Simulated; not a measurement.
# HfB2: response to strain

HfB2 is deformed so: zz strain of -2 %. What stress and forces result, by LAPW, PAW and all-electron datasets made for the crystal?

Method: DFT PBE, scalar-relativistic.

## Step 1: The structure to begin with

Symmetry: P6/mmm, No. 191, hexagonal system. The conventional cell has a = 3.140 Å, b = 3.140 Å, c = 3.480 Å, α = 90.00°, β = 90.00°, γ = 120.00°. Around Hf (site symmetry 6/mmm) lie 12 B at 2.51 Å. Around B (site symmetry -6m2) lie 3 B at 1.81 Å and 6 Hf at 2.51 Å.

Coordinates:

```
Hf B
1.0
     3.14000    0.00000    0.00000
    -1.57000    2.71932    0.00000
     0.00000    0.00000    3.48000
Hf B
1 2
Direct
  0.00000 0.00000 0.00000
  0.33333 0.66667 0.50000
  0.66667 0.33333 0.50000
```

Atoms are numbered in the order of the input: Hf1, B2, B3.

## Step 2: The deformed structure

Space group P6/mmm before, P6/mmm after.

## Step 3: All-electron LAPW

input.yaml

```yaml
crystal:
  lattice:
    - [3.1400001005, 0.0, 0.0]
    - [-1.5700000503, 2.7193198549, 0.0]
    - [0.0, 0.0, 3.4104]
  atoms:
    - { symbol: Hf, position: [0.0, 0.0, 0.0] }
    - { symbol: B, position: [0.3333333333, 0.6666666667, 0.5] }
    - { symbol: B, position: [0.6666666667, 0.3333333333, 0.5] }
kpoints:
  mp_grid: { grid: [13, 13, 11] }
  band_path:
    path:
      - [0.0, 0.0, 0.0]
      - [0.5, 0.0, 0.0]
      - [0.3333333333, 0.3333333333, 0.0]
      - [0.0, 0.0, 0.0]
      - [0.0, 0.0, 0.5]
      - [0.5, 0.0, 0.5]
      - [0.3333333333, 0.3333333333, 0.5]
      - [0.0, 0.0, 0.5]
      - [0.5, 0.0, 0.5]
    npoints: 5
scf:
  occupations: { method: fermi_dirac, width: 0.05 }
hamiltonian:
  xc: pbe
  pseudopotentials: { kind: all_electron, lapw: { basis_error: 0.0005 } }
output:
  forces: true
  stress: true
  eigenvalues: true
```

Started as:

```bash
dft run input.yaml --threads 1 --pin off --max-ram 6144MiB --backend cpu --events-out ev --progress --plain --runs-dir out
```

What it wrote, cut to the lines that bear on the results:

```text
LAPW: plane waves up to 9.101 Å⁻¹, error target 5.0e-4 eV per atom; small_component_spin mean_spin; B in spheres of 0.906 Å, 5 of its electrons in bands, Dirac shells []; Hf in spheres of 1.387 Å, 42 of its electrons in bands, Dirac shells []
[...]
Pseudopotentials: kind: all_electron
Pseudopotential: Hf, LAPW, valence charge 42, Koelling and Harmon's equation, gaussian nucleus
Pseudopotential: B, LAPW, valence charge 5, Koelling and Harmon's equation, gaussian nucleus
Functional definition: PBE
[...]
Crystal: 3 atoms, lattice volume = 29.120 Å³
Basis set: ecut = 315.55688812863957 eV, 363 PW (Γ), exchange–correlation at level 2
Bands: 32, of which v1, the nominal top of the filled ones, is band 26 counted from 1 (25 counted from 0)
Symmetry: 24 space group operations
Space group: P6/mmm (ITA 191), of the structure as read, at distance tolerance 3.1e-5 Å
k-points: 126 of 1859
[...]
SCF iter   1: F=—  HF=-411606.907261 eV  |F-HF|=—  |Δ(HF+E_count)|=         —  Δρ=7.56e-2  dr2=3.08e0  ethr=5.91e-3  ⟨swp⟩=2.0  Hψ=25072  notcnv=0
[...]
the basis was enlarged: its passes take 389.1 KiB over the memory plan, 1 of 1 planned eigensolver slots
[...]
SCF iter   9: F=-411605.626309 eV  HF=-411605.626309 eV  |F-HF|=2.62e-9  |Δ(HF+E_count)|=   9.41e-8  Δρ=1.11e-5  dr2=2.60e-8  ethr=1.10e-9  ⟨swp⟩=2.0  Hψ=11484  notcnv=0
[...]
NSCF: frozen V_eff on 41 k-points
SCF converged after 9 iterations
Free energy (F): -411605.626309 eV
[...]
E sigma→0 (E₀):  -411605.625386 eV
Entropy (-TS):   -0.001846 eV (-0.615 meV/atom)
Fermi energy:    21.455375 eV
[...]
--- Forces (eV/Å), atoms counted from 1 ---
  atom   1  Hf     0.00000000     0.00000000     0.00000000
  atom   2  B      0.00000000     0.00000000     0.00000000
  atom   3  B     -0.00000000    -0.00000000     0.00000000
[...]
--- Stress (GPa, compression-positive) ---
        4.135318      -0.000000      -0.000000
       -0.000000       4.135318      -0.000000
       -0.000000      -0.000000      11.002621
  P = ⅓ Tr σ = 6.4244 GPa (64.244 kbar)
--- Band table (eV; the first three rows and the last of 126) ---
[...]
```

It took 34 s on 1 thread of Intel Xeon Platinum 8375C at 2.90GHz (Ice Lake), shared host; peak memory 0.58 GiB.

This run gives: pressure 6.42 GPa; no gap.

## Step 4: PAW on the default files

input.yaml

```yaml
crystal:
  lattice:
    - [3.1400001005, 0.0, 0.0]
    - [-1.5700000503, 2.7193198549, 0.0]
    - [0.0, 0.0, 3.4104]
  atoms:
    - { symbol: Hf, position: [0.0, 0.0, 0.0] }
    - { symbol: B, position: [0.3333333333, 0.6666666667, 0.5] }
    - { symbol: B, position: [0.6666666667, 0.3333333333, 0.5] }
kpoints:
  mp_grid: { grid: [13, 13, 11] }
scf:
  occupations: { method: fermi_dirac, width: 0.05 }
hamiltonian:
  xc: pbe
  pseudopotentials: { kind: paw }
output:
  forces: true
  stress: true
  eigenvalues: true
  efg: { contact_densities: true }
```

Started as:

```bash
dft run input.yaml --threads 1 --pin off --max-ram 6144MiB --backend cpu --events-out ev --progress --plain --runs-dir out
```

What it wrote, cut to the lines that bear on the results:

```text
Hf: output.efg is read without spin–orbit coupling, which moves field gradients at and beside such atoms by some per cent and up to a factor of two; PAW files take it under magnetization.noncollinear and magnetization.spin_orbit
[...]
Pseudopotentials: kind: paw
Pseudopotential: Hf, paw, valence charge 26, recommended cutoff 420 eV (normal)
Pseudopotential: B, paw, valence charge 3, recommended cutoff 420 eV (normal)
[... 1 set-up line as earlier in the session ...]
[...]
Crystal: 3 atoms, lattice volume = 29.120 Å³
Basis set: ecut = 420 eV, 563 PW (Γ), exchange–correlation on 48×48×48 points (8 copies of the dense FFT grid, shifted against one another)
Bands: 20, of which v1, the nominal top of the filled ones, is band 16 counted from 1 (15 counted from 0)
[... 2 set-up lines as earlier in the session ...]
k-points: 126 of 1859
[...]
        4.071187      -0.000000      -0.000000
       -0.000000       4.071187      -0.000000
       -0.000000      -0.000000      10.855193
  P = ⅓ Tr σ = 6.3325 GPa (63.325 kbar)
--- PAW observables at the nuclei: V_zz in 10²¹ V/m², potentials from the cell's mean, atoms counted from 1 ---
  atom   1  Hf V_zz =    +9.699501   η = 0.0000   by run symmetry: allowed
            electrostatic potential = -14184.871286 V   contact ρ = 7528550.491951 e/Å³
  atom   2  B  V_zz =    -0.063628   η = 0.0000   by run symmetry: allowed
            electrostatic potential = -336.636999 V   contact ρ = 485.987483 e/Å³
  atom   3  B  V_zz =    -0.063628   η = 0.0000   by run symmetry: allowed
            electrostatic potential = -336.636999 V   contact ρ = 485.987483 e/Å³
--- Band table (eV; the first three rows and the last of 126) ---
  k-point 0: bands = ["-40.7538", "-9.6237", "-9.1566", "-9.1566", "7.0834", "9.2753", "9.2926", "9.3056", "9.3056", "9.3107", "9.3107", "9.4055", "17.8308", "17.8308", "17.9657", "18.3826", "25.0260", "25.0260", "25.8208", "25.8553"]
[...]
```

Run time: 5 s. Hardware: 1 thread of Intel Xeon Platinum 8375C at 2.90GHz (Ice Lake), shared host; peak memory 0.46 GiB.

Result: pressure 6.33 GPa; no gap; Vzz Hf1 9.70 (η = 0.00), B2 -0.06 (η = 0.00) (10²¹ V/m²).

## Step 5: Datasets made for this crystal

Changes to input.yaml since step 4:

```diff
@@ -15,3 +15,3 @@
   xc: pbe
-  pseudopotentials: { kind: paw }
+  pseudopotentials: { kind: all_electron, datasets: crystal }
 output:
```

Started as:

```bash
dft run input.yaml --threads 1 --pin off --max-ram 6144MiB --backend cpu --events-out ev --progress --plain --runs-dir out
```

What it wrote, cut to the lines that bear on the results:

```text
[...]
Hf: output.efg is read without spin–orbit coupling, which moves field gradients at and beside such atoms by some per cent and up to a factor of two; PAW files take it under magnetization.noncollinear and magnetization.spin_orbit
[...]
[... 1 set-up line as earlier in the session ...]
Pseudopotential: Hf, paw, valence charge 26, recommended cutoff 400 eV (normal), Koelling and Harmon's equation, gaussian nucleus
Pseudopotential: B, paw, valence charge 3, recommended cutoff 400 eV (normal), Koelling and Harmon's equation, gaussian nucleus
[... 1 set-up line as earlier in the session ...]
[...]
Crystal: 3 atoms, lattice volume = 29.120 Å³
Basis set: ecut = 400 eV, 551 PW (Γ), exchange–correlation on 48×48×48 points (8 copies of the dense FFT grid, shifted against one another)
Bands: 20, of which v1, the nominal top of the filled ones, is band 16 counted from 1 (15 counted from 0)
[... 1 set-up line as earlier in the session ...]
[...]
--- Stress (GPa, compression-positive) ---
        4.134388      -0.000000      -0.000000
       -0.000000       4.134388      -0.000000
       -0.000000      -0.000000      11.004612
  P = ⅓ Tr σ = 6.4245 GPa (64.245 kbar)
--- PAW observables at the nuclei: V_zz in 10²¹ V/m², potentials from the cell's mean, atoms counted from 1 ---
  atom   1  Hf V_zz =   +10.089413   η = 0.0000   by run symmetry: allowed
            electrostatic potential = -14184.878249 V   contact ρ = 7525145.757373 e/Å³
  atom   2  B  V_zz =    -0.036573   η = 0.0000   by run symmetry: allowed
            electrostatic potential = -336.679108 V   contact ρ = 486.010015 e/Å³
  atom   3  B  V_zz =    -0.036573   η = 0.0000   by run symmetry: allowed
            electrostatic potential = -336.679108 V   contact ρ = 486.010015 e/Å³
--- Band table (eV; the first three rows and the last of 126) ---
  k-point 0: bands = ["-40.3575", "-9.2223", "-8.7595", "-8.7595", "7.4829", "9.6769", "9.6896", "9.7068", "9.7068", "9.7107", "9.7107", "9.8023", "18.2261", "18.2261", "18.3638", "18.7819", "25.4270", "25.4270"]
[...]
```

It took 29 s on 1 thread of Intel Xeon Platinum 8375C at 2.90GHz (Ice Lake), shared host; peak memory 0.7 GiB.

Read from it: pressure 6.42 GPa; no gap; Vzz Hf1 10.09 (η = 0.00), B2 -0.04 (η = 0.00) (10²¹ V/m²).

## Step 6: Side by side

Stress (GPa, compression positive):

```
          method    xx    yy     zz    yz    xz    xy
            LAPW  4.14  4.14  11.00  0.00  0.00  0.00
             PAW  4.07  4.07  10.86  0.00  0.00  0.00
crystal datasets  4.13  4.13  11.00  0.00  0.00  0.00
```

```
          method  pressure (GPa)  Vzz Hf1 (10²¹ V/m²)  Vzz B2 (10²¹ V/m²)  SCF cycles, all passes
            LAPW            6.42                    –                   –                       9
             PAW            6.33                 9.70               -0.06                       6
crystal datasets            6.42                10.09               -0.04                       9
```

## Step 7: Summary of results

| quantity | value |
| --- | --- |
| pressure | LAPW 6.42, PAW 6.33, crystal datasets 6.42 GPa |
| largest shear or deviatoric stress (LAPW) | 4.58 GPa |

The largest part of the stress beyond the pressure is 4.58 GPa in size, in the zz component; the atoms are carried along and not relaxed. No run of the undeformed cell stands beside it, so the pressure holds what the given cell had before the change. PAW: stress within 0.15 GPa of LAPW. Crystal datasets: stress within 0.01 GPa of LAPW. Spin-orbit coupling is left out, though the cell holds Hf; in elements this heavy it can shift bands and gaps by tenths of an eV.
